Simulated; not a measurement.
# GaBCl (doublet): geometry optimisation

Where does this start of GaBCl (doublet) end when it is relaxed?

Method: UKS PBE0/def2-TZVP; program: unnamed code, Gaussian basis.

## Step 1: The system as given

3 atoms, charge 0, spin multiplicity 2.

Atoms are counted from 1 here; the program's logs count them from 0.

Bond lengths: B1–Ga2 2.018 Å, Ga2–Cl3 2.142 Å. Angles: B1–Ga2–Cl3 151.2°.

The start was built by rule and, where that kept it together, relaxed with GFN2-xTB. Sticks and bond lists go by distance. No spin-orbit coupling is included. 

## Step 2: The run

The input, in.yaml:

```yaml
crystal:
  periodic: [false, false, false]
  atoms:
    - {symbol: B, position_ang: [-2.403770, -0.313870, -0.003299]}
    - {symbol: Ga, position_ang: [-0.453999, 0.205585, 0.001607]}
    - {symbol: Cl, position_ang: [1.625853, -0.308599, -0.002155]}
basis:
  gaussian: {orbitals: def2-TZVP}
magnetization: {spin_polarized: true, initial_magnetization: 1}
hamiltonian: {xc: pbe0}
relax: {f_tol: 0.004, max_steps: 80}
```

Run with:

```bash
dft run in.yaml --threads 1 --pin off --events-out ev --progress --plain --max-ram 2176MiB
```

The program printed:

```text
Functional definition: PBE0
  name "PBE0"
  cite "Adamo & Barone, J. Chem. Phys. 110, 6158 (1999) doi:10.1063/1.478522"
  cite "Perdew, Burke & Ernzerhof, Phys. Rev. Lett. 77, 3865 (1996) doi:10.1103/PhysRevLett.77.3865"
  parent pbe
  parameter a = 0.25
  parameter kappa = 0.804
  parameter beta = 0.06672455060314922
  exchange = (1 - a)*pbe_x(kappa = kappa, mu = beta*pi^2/3) + a*exact_x
  correlation = pbe_c(beta = beta)
850 factors; their error is unknown
mean field evaluation 1: about -65560.5834 eV, gradient 1.8e1 eV
mean field evaluation 2: about -65558.3050 eV, gradient 2.9e1 eV
mean field evaluation 4: about -65561.9346 eV, gradient 1.4e0 eV
mean field evaluation 8: about -65561.9507 eV, gradient 7.7e-2 eV
mean field evaluation 16: about -65562.2287 eV, gradient 8.5e-2 eV
mean field evaluation 32: about -65562.2112 eV, gradient 1.4e-1 eV
mean field -65562.22950593 eV, -2409.3674946678 hartree, gradient 9.9e-6 eV, S^2 1.113822; 6 other end points of the search recorded, 0 dependent functions left out
the calculation of the forces begins
reference -65562.22953190 eV, -2409.3674956221 hartree; 27, 26 occupied and 89, 90 virtual orbitals, 850 factors
relax step   1: F+E_penalty+E_count = -65562.22950593 eV  Δ(F+E_penalty+E_count) = +0.000e0 eV  max|allowed force component| = 1.003e0 eV/Å  Δτ_max = 0.0000 Å  (255 SCF iters, accepted)
these checks for a lower state are left out or cut short: starts, cluster_reference, orbital_swaps, neighbouring_geometries, increment
850 factors; their error is unknown
mean field evaluation 64: about -65562.0512 eV, gradient 6.1e-2 eV
mean field -65562.27851920 eV, -2409.3692958723 hartree, gradient 6.0e-6 eV, S^2 1.006534; 1 other end points of the search recorded, 0 dependent functions left out
the calculation of the forces begins
reference -65562.27854522 eV, -2409.3692968284 hartree; 27, 26 occupied and 89, 90 virtual orbitals, 850 factors
relax step   2: F+E_penalty+E_count = -65562.27851920 eV  Δ(F+E_penalty+E_count) = -4.901e-2 eV  max|allowed force component| = 6.126e-1 eV/Å  Δτ_max = 0.0338 Å  (151 SCF iters, accepted)
these checks for a lower state are left out or cut short: starts, cluster_reference, orbital_swaps, neighbouring_geometries, increment
850 factors; their error is unknown
mean field evaluation 96: about -65562.3227 eV, gradient 1.5e-5 eV
mean field -65562.32267613 eV, -2409.3709186094 hartree, gradient 9.9e-6 eV, S^2 0.816069; 1 other end points of the search recorded, 0 dependent functions left out
the calculation of the forces begins
reference -65562.32270222 eV, -2409.3709195680 hartree; 27, 26 occupied and 89, 90 virtual orbitals, 850 factors
relax step   3: F+E_penalty+E_count = -65562.32267613 eV  Δ(F+E_penalty+E_count) = -4.416e-2 eV  max|allowed force component| = 1.296e-1 eV/Å  Δτ_max = 0.0778 Å  (91 SCF iters, accepted)
these checks for a lower state are left out or cut short: starts, cluster_reference, orbital_swaps, neighbouring_geometries, increment
850 factors; their error is unknown
mean field -65562.32496894 eV, -2409.3710028684 hartree, gradient 8.9e-7 eV, S^2 0.814111; 0 other end points of the search recorded, 0 dependent functions left out
the calculation of the forces begins
reference -65562.32499498 eV, -2409.3710038257 hartree; 27, 26 occupied and 89, 90 virtual orbitals, 850 factors
relax step   4: F+E_penalty+E_count = -65562.32496894 eV  Δ(F+E_penalty+E_count) = -2.293e-3 eV  max|allowed force component| = 8.730e-2 eV/Å  Δτ_max = 0.0580 Å  (72 SCF iters, accepted)
these checks for a lower state are left out or cut short: starts, cluster_reference, orbital_swaps, neighbouring_geometries, increment
850 factors; their error is unknown
mean field evaluation 128: about -65562.3255 eV, gradient 4.1e-6 eV
mean field -65562.32554712 eV, -2409.3710241161 hartree, gradient 1.2e-6 eV, S^2 0.810191; 0 other end points of the search recorded, 0 dependent functions left out
the calculation of the forces begins
reference -65562.32557318 eV, -2409.3710250738 hartree; 27, 26 occupied and 89, 90 virtual orbitals, 850 factors
relax step   5: F+E_penalty+E_count = -65562.32554712 eV  Δ(F+E_penalty+E_count) = -5.782e-4 eV  max|allowed force component| = 1.885e-2 eV/Å  Δτ_max = 0.0300 Å  (71 SCF iters, accepted)
these checks for a lower state are left out or cut short: starts, cluster_reference, orbital_swaps, neighbouring_geometries, increment
850 factors; their error is unknown
mean field -65562.32559206 eV, -2409.3710257679 hartree, gradient 8.3e-6 eV, S^2 0.813167; 0 other end points of the search recorded, 0 dependent functions left out
the calculation of the forces begins
reference -65562.32561812 eV, -2409.3710267254 hartree; 27, 26 occupied and 89, 90 virtual orbitals, 850 factors
relax step   6: F+E_penalty+E_count = -65562.32559206 eV  Δ(F+E_penalty+E_count) = -4.495e-5 eV  max|allowed force component| = 8.302e-3 eV/Å  Δτ_max = 0.0019 Å  (61 SCF iters, accepted)
these checks for a lower state are left out or cut short: starts, cluster_reference, orbital_swaps, neighbouring_geometries, increment
850 factors; their error is unknown
mean field -65562.32559950 eV, -2409.3710260412 hartree, gradient 9.4e-6 eV, S^2 0.815300; 0 other end points of the search recorded, 0 dependent functions left out
the calculation of the forces begins
reference -65562.32562555 eV, -2409.3710269985 hartree; 27, 26 occupied and 89, 90 virtual orbitals, 850 factors
relax step   7: F+E_penalty+E_count = -65562.32559950 eV  Δ(F+E_penalty+E_count) = -7.437e-6 eV  max|allowed force component| = 2.053e-3 eV/Å  Δτ_max = 0.0031 Å  (72 SCF iters, accepted)
850 factors; their error is unknown
mean field evaluation 160: about -65562.0806 eV, gradient 1.3e0 eV
mean field evaluation 192: about -65562.3149 eV, gradient 1.2e-1 eV
mean field -65562.32559950 eV, -2409.3710260412 hartree, gradient 9.4e-6 eV, S^2 0.815300; 6 other end points of the search recorded, 0 dependent functions left out
the calculation of the forces begins
reference -65562.32562555 eV, -2409.3710269985 hartree; 27, 26 occupied and 89, 90 virtual orbitals, 850 factors
Total energy: -65562.32562555 eV, -2409.3710269985 hartree
Atom 0 at    -2.446327    -0.414089    -0.004154 Å, force     0.000341     0.000139     0.000001 eV/Å
Atom 1 at    -0.404336     0.389451     0.003169 Å, force    -0.002053     0.000517     0.000004 eV/Å
Atom 2 at     1.618747    -0.392246    -0.002861 Å, force     0.001713    -0.000656    -0.000005 eV/Å
Dipole moment:    -0.083055     0.314577     0.002626 e Å
```

Wall time 48 s (1 thread of AMD EPYC 9R45, shared host); peak memory 0.44 GiB.

Relaxation path:

```tsv
step	energy from step 1 (eV)	largest force component (eV/Å)
1	0.0000	1.0034
2	-0.0490	0.6126
3	-0.0932	0.1296
4	-0.0955	0.0873
5	-0.0960	0.0189
6	-0.0961	0.0083
7	-0.0961	0.0021
```

Bonds that changed most:

```tsv
bond	before (Å)	after (Å)	change (Å)
B1–Ga2	2.018	2.194	+0.177
Ga2–Cl3	2.142	2.169	+0.026
```

Mulliken charges at the end point, from the report:

```tsv
atom	value (e)
B1	-0.04
Ga2	0.32
Cl3	-0.28
```

At the end: Bond lengths: B1–Ga2 2.194 Å, Ga2–Cl3 2.169 Å. Angles: B1–Ga2–Cl3 137.4°.

## Step 3: Summary of results

| quantity | value |
| --- | --- |
| steps | 7 |
| energy gained | 0.096 eV |
| shift from the start (rms) | 0.136 Å |
| total energy | -65562.3256 eV |
| dipole moment | 1.56 D |
| ⟨S²⟩ | 0.815 |

What this shows: The bonds of the start are those of the end. B1–Ga2 went from 2.018 to 2.194 Å. No vibrations were run, so this is a stationary point, not a proven minimum, and this spin need not be the ground state's.
